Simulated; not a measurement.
# CaSe: a listed cell, distorted in several ways

How do energy, forces, pressure and gap of CaSe change under random distortions, further strains and shifts, distortions that keep the symmetry? Each case is one self-consistent run.

The COD entry's cell or inner coordinates are ideal or old and differ from later refinements, so a difference from it is no clean test against experiment.

Program: an electronic-structure code. Level of theory: DFT PBEsol, scalar-relativistic, plane waves, PAW. These are calculated values, not measurements.

1 further run of the same task is left out (set aside as unsound or not needed).

### Step 1. The starting structure

It takes space group Fm-3m (No. 225, cubic). Conventional cell: a = 5.912 Å, b = 5.912 Å, c = 5.912 Å, α = 90.00°, β = 90.00°, γ = 90.00°. Ca (site symmetry m-3m) has 6 Se at 2.96 Å as nearest neighbours. Se (site symmetry m-3m) has 6 Ca at 2.96 Å as nearest neighbours.

As a file:

```
CELL_PARAMETERS angstrom
0.00000 2.95600 2.95600
2.95600 0.00000 2.95600
2.95600 2.95600 0.00000
ATOMIC_POSITIONS crystal
Ca 0.00000 0.00000 0.00000
Se 0.50000 0.50000 0.50000
```

The structure comes from the Crystallography Open Database.

### Step 2. A distortion of lower symmetry

The change: strain xx, yy, zz, yz, xz, xy = -6.4, -6.4, +2.6, +0.0, +0.0, +0.0 %.

Input file input.yaml:

```yaml
crystal:
  lattice:
    - [0.0, 2.76758456, 3.03362456]
    - [2.76758456, 0.0, 3.03362456]
    - [2.76758456, 2.76758456, 0.0]
  atoms:
    - { symbol: Ca, position: [0.0, 0.0, 0.0] }
    - { symbol: Se, position: [0.5, 0.5, 0.5] }
basis:
  ecutwfc: 420
kpoints:
  mp_grid: { grid: [8, 8, 8] }
hamiltonian:
  xc: pbesol
scf:
  occupations: { method: gaussian, width: 0.02 }
output:
  forces: true
  stress: true
  eigenvalues: true
```

Launch:

```console
> dft run input.yaml --threads 1 --pin off --max-ram 1331MiB --backend cpu --events-out ev --progress --plain --runs-dir out
```

Output (excerpt; [...] marks lines left out):

```text
Warning: RAYON_NUM_THREADS=1 ignored (pool sized by the plan → 1); use --threads N
[...]
Pseudopotentials: kind: paw
Pseudopotential: Ca, paw, valence charge 10, recommended cutoff 420 eV (normal), Ca.paw
Pseudopotential: Se, paw, valence charge 16, recommended cutoff 420 eV (normal), Se.paw
Functional definition: PBEsol
[...]
Crystal: 2 atoms, lattice volume = 46.472 Å³
Basis set: ecut = 420 eV, 927 PW (Γ), exchange–correlation on 60×60×54 points (8 copies of the dense FFT grid, shifted against one another)
Bands: 17, of which v1, the nominal top of the filled ones, is band 13 counted from 1 (12 counted from 0)
Symmetry: 16 space group operations
Space group: I4/mmm (ITA 139), of the structure as read, at distance tolerance 3.6e-5 Å
k-points: 59 of 512
[...]
SCF iter   1: F=—  HF=-7221.871088 eV  |F-HF|=—  |Δ(HF+E_count)|=         —  Δρ=2.83e-3  dr2=4.57e-3  ethr=1.77e-3  ⟨swp⟩=7.3  Hψ=6043  notcnv=0
[...]
SCF iter   6: F=-7221.869414 eV  HF=-7221.869414 eV  |F-HF|=1.56e-10  |Δ(HF+E_count)|=   4.40e-8  Δρ=2.82e-6  dr2=2.35e-9  ethr=3.85e-10  ⟨swp⟩=5.0  Hψ=4080  notcnv=0
[...]
SCF converged after 6 iterations
Free energy (F): -7221.869414 eV
[...]
E sigma→0 (E₀):  -7221.869414 eV
Fermi energy:    9.128531 eV
[...]
--- Forces (eV/Å), atoms counted from 1 ---
  atom   1  Ca    -0.00000000     0.00000000    -0.00000000
  atom   2  Se     0.00000000     0.00000000    -0.00000000
[...]
--- Stress (GPa, compression-positive) ---
       10.454732       0.000000       0.000000
        0.000000      10.454732       0.000000
        0.000000       0.000000      -1.452509
  P = ⅓ Tr σ = 6.4857 GPa (64.857 kbar)
--- Band table (eV; the first three rows and the last of 59) ---
  k-point 0: bands = ["-37.7820", "-37.7710", "-37.7710", "-37.7656", "-37.7563", "-30.9312", "-12.0394", "-12.0359", "-12.0359", "-3.9657", "8.1926", "8.3330", "8.3330", "11.4206", "11.4956", "12.1183", "12.1183"]
[...]
```

Run time: 5.5 s. Hardware: 1 thread of an x86-64 CPU, shared host; peak memory 0.36 GiB.

### Step 3. Changed: ecutwfc 36.7 Ry

Edit input.yaml of step 2 so:

```diff
@@ -9,3 +9,3 @@
 basis:
-  ecutwfc: 420
+  ecutwfc: "36.7 Ry"
 kpoints:
@@ -18,3 +18,3 @@
   forces: true
+  eigenvalues: true
   stress: true
-  eigenvalues: true
```

Launch:

```console
> dft run input.yaml --threads 1 --pin off --max-ram 1331MiB --backend cpu --events-out ev --progress --plain --runs-dir out
```

Output (excerpt; [...] marks lines left out):

```text
Warning: RAYON_NUM_THREADS=1 ignored (pool sized by the plan → 1); use --threads N
[...]
[... 4 set-up lines as earlier in the session ...]
[...]
Crystal: 2 atoms, lattice volume = 46.472 Å³
Basis set: ecut = 499.3289376138798 eV, 1171 PW (Γ), exchange–correlation on 60×60×60 points (8 copies of the dense FFT grid, shifted against one another)
Bands: 17, of which v1, the nominal top of the filled ones, is band 13 counted from 1 (12 counted from 0)
[... 2 set-up lines as earlier in the session ...]
k-points: 59 of 512
[...]
SCF iter   1: F=—  HF=-7221.871555 eV  |F-HF|=—  |Δ(HF+E_count)|=         —  Δρ=2.85e-3  dr2=4.65e-3  ethr=1.77e-3  ⟨swp⟩=7.4  Hψ=6038  notcnv=0
[...]
SCF iter   6: F=-7221.869854 eV  HF=-7221.869854 eV  |F-HF|=9.07e-10  |Δ(HF+E_count)|=   2.80e-8  Δρ=2.83e-6  dr2=1.85e-9  ethr=3.85e-10  ⟨swp⟩=5.0  Hψ=4149  notcnv=0
[...]
SCF converged after 6 iterations
Free energy (F): -7221.869854 eV
[...]
E sigma→0 (E₀):  -7221.869854 eV
Fermi energy:    9.128446 eV
[...]
--- Forces (eV/Å), atoms counted from 1 ---
  atom   1  Ca    -0.00000000     0.00000000    -0.00000000
  atom   2  Se     0.00000000     0.00000000     0.00000000
[...]
--- Stress (GPa, compression-positive) ---
       10.454201       0.000000       0.000000
        0.000000      10.454201       0.000000
        0.000000       0.000000      -1.452147
  P = ⅓ Tr σ = 6.4854 GPa (64.854 kbar)
--- Band table (eV; the first three rows and the last of 59) ---
  k-point 0: bands = ["-37.7855", "-37.7745", "-37.7745", "-37.7691", "-37.7598", "-30.9314", "-12.0395", "-12.0360", "-12.0360", "-3.9657", "8.1925", "8.3330", "8.3330", "11.4204", "11.4954", "12.1182", "12.1182"]
[...]
```

Wall time 6.9 s (1 thread of an x86-64 CPU, shared host); peak memory 0.37 GiB.

| run | ending | energy change | pressure (GPa) | gap (eV) | force (eV/Å) | cycles | time |
| --- | --- | --- | --- | --- | --- | --- | --- |
| step 2 | converged | 0 | 6.5 | 1.59 | 0.00 | 6 | 5.5 s |
| variant | converged | -0.2 meV/atom | 6.5 | 1.59 | 0.00 | 6 | 6.9 s |

Changing the cutoff hardly moves the energy: -0.2 meV/atom.

### Step 4. A distortion of lower symmetry

What differs from the listed cell: strain xx, yy, zz, yz, xz, xy = +4.8, +4.8, +4.8, +1.0, -1.0, +1.0 %.

Edit input.yaml of step 2 so:

```diff
@@ -2,5 +2,5 @@
   lattice:
-    - [0.0, 2.76758456, 3.03362456]
-    - [2.76758456, 0.0, 3.03362456]
-    - [2.76758456, 2.76758456, 0.0]
+    - [0.0, 3.12771404, 3.12771404]
+    - [3.06859404, 0.05912, 3.06859404]
+    - [3.12771404, 3.12771404, 0.0]
   atoms:
@@ -20 +20,5 @@
   eigenvalues: true
+  write_density: true
+  write_potential: true
+  elf: true
+  volumetric_format: npy
```

Launch:

```console
> dft run input.yaml --threads 1 --pin off --max-ram 1331MiB --backend cpu --events-out ev --progress --plain --runs-dir out
```

Output:

```text
Warning: RAYON_NUM_THREADS=1 ignored (pool sized by the plan → 1); use --threads N
Engine: dft, x86_64-unknown-linux-gnu
[... 4 set-up lines as earlier in the session ...]
  exchange = pbesol_x
  correlation = pbesol_c
Crystal: 2 atoms, lattice volume = 59.459 Å³
Basis set: ecut = 420 eV, 1187 PW (Γ), exchange–correlation on 60×60×60 points (8 copies of the dense FFT grid, shifted against one another)
Bands: 17, of which v1, the nominal top of the filled ones, is band 13 counted from 1 (12 counted from 0)
Symmetry: 12 space group operations
Space group: R-3m (ITA 166), of the structure as read, at distance tolerance 3.9e-5 Å
k-points: 65 of 512
Non-local potential: Ca, projectors of the file, l = 0: 3, l = 1: 2, l = 2: 2
Non-local potential: Se, projectors of the file, l = 0: 2, l = 1: 2, l = 2: 3, l = 3: 1
PAW form: soft (Blöchl's): semilocal exchange-correlation on the pseudo side does not see the compensation charge
PAW frozen core: Ca, regenerated for the run's functional, and the local potential with it (the file was generated under x = pbe(κ = 0.804, μ = 0.2195149727645171), c = pbe(β = 0.06672455060314922))
PAW frozen core: Se, regenerated for the run's functional, and the local potential with it (the file was generated under x = pbe(κ = 0.804, μ = 0.2195149727645171), c = pbe(β = 0.06672455060314922))
PAW one-centre angular grid: Ca, 110 points (default); XC on 64 Gauss nodes
PAW one-centre angular grid: Se, 590 points (default); XC on 64 Gauss nodes
Initial density: superposition of atomic densities (neutral atoms: chi_scale 0, normalization atom), corrected by the library's trained network
Initial wavefunctions: pseudopotential atomic-orbital guess
Functional: x = pbesol(κ = 0.804, μ = 0.12345679012345678), c = pbesol(β = 0.046)
SCF iter   1: F=—  HF=-7221.843004 eV  |F-HF|=—  |Δ(HF+E_count)|=         —  Δρ=2.61e-3  dr2=6.43e-3  ethr=1.77e-3  ⟨swp⟩=7.1  Hψ=6656  notcnv=0
preconditioner: auto → none  [insulator: Δε(μ)=2.073 eV  Ē_g=8.283 eV  σ=0.020 eV  W_gap=1.00  n_scr=14 (ndim 8)  ℏωp=13.6 eV  f_vac=0.009  D(μ)=0.00/eV (n_scr^D=0)  ε∞_Penn≈3.7]
SCF iter   2: F=—  HF=-7221.840946 eV  |F-HF|=—  |Δ(HF+E_count)|=   2.06e-3  Δρ=9.55e-4  dr2=3.10e-4  ethr=2.47e-5  ⟨swp⟩=2.0  Hψ=2163  notcnv=0
SCF iter   3: F=—  HF=-7221.840960 eV  |F-HF|=—  |Δ(HF+E_count)|=   1.41e-5  Δρ=3.88e-4  dr2=7.16e-5  ethr=1.19e-6  ⟨swp⟩=2.1  Hψ=2123  notcnv=0
SCF iter   4: F=—  HF=-7221.840972 eV  |F-HF|=—  |Δ(HF+E_count)|=   1.20e-5  Δρ=1.17e-4  dr2=4.81e-6  ethr=2.75e-7  ⟨swp⟩=2.0  Hψ=1329  notcnv=0
iter 5 did not close the SCF: its close was put off for the readings that it lacked (scf_convergence_deferred on its scf_iter line)
SCF iter   5: F=-7221.840972 eV  HF=-7221.840973 eV  |F-HF|=2.13e-8  |Δ(HF+E_count)|=   5.68e-7  Δρ=9.00e-6  dr2=5.31e-8  ethr=1.85e-8  ⟨swp⟩=2.4  Hψ=1948  notcnv=0
SCF iter   6: F=-7221.840973 eV  HF=-7221.840973 eV  |F-HF|=2.06e-9  |Δ(HF+E_count)|=   3.70e-9  Δρ=2.34e-6  dr2=1.25e-9  ethr=2.04e-10  ⟨swp⟩=5.3  Hψ=6333  notcnv=0
SCF 1 converged in 6 iterations: F = -7221.840973 eV  dr2 = 1.25e-9
SCF converged after 6 iterations
Free energy (F): -7221.840973 eV
Harris-Foulkes:  -7221.840973 eV  (|F-HF|=2.06e-9)
Internal energy: -7221.840973 eV  (E = F + TS)
E sigma→0 (E₀):  -7221.840973 eV
Fermi energy:    6.642722 eV
--- Per-component energies (eV) ---
  E_band       = -552.247058
  E_kinetic    = 394.339010
  E_local      = -3383.040059  (includes V_loc(G=0)·N_el)
  E_nonlocal   = -529.051168
  E_hartree    = 1539.998288
  E_xc         = -238.870658
  E_vxc        = -268.035108  (∫ρ·V_xc dr)
  E_paw        = -2704.274544  (= ΣΔE_a)
  E_vpaw       = 153.543236  (= ΣTr[D̂ρ^β])
  E_aug_tail   = -0.000601  (compensation charges beyond the density's cutoff)
  E_ewald      = -2302.068484
  E_core_change = 1.127245  (= ΣΔE_core)
  E_smearing   = -0.000000  (= −TS)
  E_closure    = 0.000000  (closes the sum)
  Σ components = -7221.840973   (vs F -7221.840973, Δ=0.00e0)
--- Forces (eV/Å), atoms counted from 1 ---
  atom   1  Ca    -0.00000000     0.00000000    -0.00000000
  atom   2  Se     0.00000000     0.00000000     0.00000000
  max |Σ_I F_I| component: 6.31e-30 eV/Å
--- Stress (GPa, compression-positive) ---
       -6.056231      -0.465385       0.465385
       -0.465385      -6.056231      -0.465385
        0.465385      -0.465385      -6.056231
  P = ⅓ Tr σ = -6.0562 GPa (-60.562 kbar)
--- Band table (eV; the first three rows and the last of 65) ---
  k-point 0: bands = ["-40.3459", "-40.3459", "-40.3410", "-40.3410", "-40.3379", "-34.5197", "-15.5727", "-15.5646", "-15.5646", "-5.9036", "5.4422", "5.4422", "5.5834", "7.9826", "9.0880", "9.0880", "9.2789"]
  k-point 1: bands = ["-40.3459", "-40.3459", "-40.3410", "-40.3410", "-40.3379", "-34.5192", "-15.5764", "-15.5704", "-15.5651", "-5.8399", "4.7642", "5.2658", "5.3899", "8.5909", "9.2700", "9.3142", "9.4322"]
  k-point 2: bands = ["-40.3459", "-40.3458", "-40.3410", "-40.3410", "-40.3379", "-34.5182", "-15.5957", "-15.5738", "-15.5663", "-5.6797", "3.7023", "4.9132", "5.0323", "8.9666", "9.7018", "9.8188", "10.3885"]
  k-point 64: bands = ["-40.3459", "-40.3458", "-40.3410", "-40.3410", "-40.3379", "-34.5155", "-15.6069", "-15.5958", "-15.5812", "-5.4313", "3.5237", "3.7030", "4.6297", "8.7214", "10.6354", "10.7830", "10.7941"]
```

Run time: 10 s. Hardware: 1 thread of an x86-64 CPU, shared host; peak memory 0.37 GiB.

Axes a, b and c in the maps are those of this run's conventional cell (a, b, c = 4.423, 4.423, 10.528 Å).

Density in a lattice plane of the grid's cell (edges 4.42 and 10.53 Å, at 0.000 of the third edge), which holds Ca and Se.

Values in e/Å³, 12 rows by 6 columns:
```
 0.79  0.18  0.09  0.12  0.09  0.18
 0.03  0.05  0.15  0.25  0.15  0.05
 0.02  0.03  0.09  0.15  0.09  0.03
 0.07  0.05  0.05  0.09  0.05  0.05
 0.84  0.38  0.09  0.04  0.09  0.38
41.56  1.66  0.15  0.04  0.15  1.66
 0.84  0.38  0.09  0.04  0.09  0.38
 0.07  0.05  0.05  0.09  0.05  0.05
 0.02  0.03  0.09  0.15  0.09  0.03
 0.03  0.05  0.15  0.25  0.15  0.05
 0.79  0.18  0.09  0.12  0.09  0.18
 6.92  1.60  0.05  0.04  0.05  1.60
```
Columns run along the first of these edges and rows up along the second, over one cell in 6 and 12 even steps from the bottom left corner. Atoms in the plane (fractional): Ca at (0.00, 0.00), Se at (1.00, 0.50).

ELF in the same plane.

Ten even steps from '0' (0.02) to '9' (0.85):
```
9930232039
3103777301
0026888620
0026888620
0013444310
1000000000
6520000025
9983000389
6898202898
0598303895
6898202898
9983000389
6520000025
1000000000
0013444310
0026888620
0026888620
3103777301
9930232039
8970000079
```
Columns run along the first of these edges and rows up along the second, over one cell in 10 and 20 even steps from the bottom left corner. Atoms in the plane (fractional): Ca at (0.00, 0.00), Se at (1.00, 0.50).

Both are smooth fields of the valence electrons: close to the nuclei they are not physical.

Outside the cores ELF peaks at 0.81 in the shell around Se, 0.9 Å from Se.

[end of part 1 of 2]
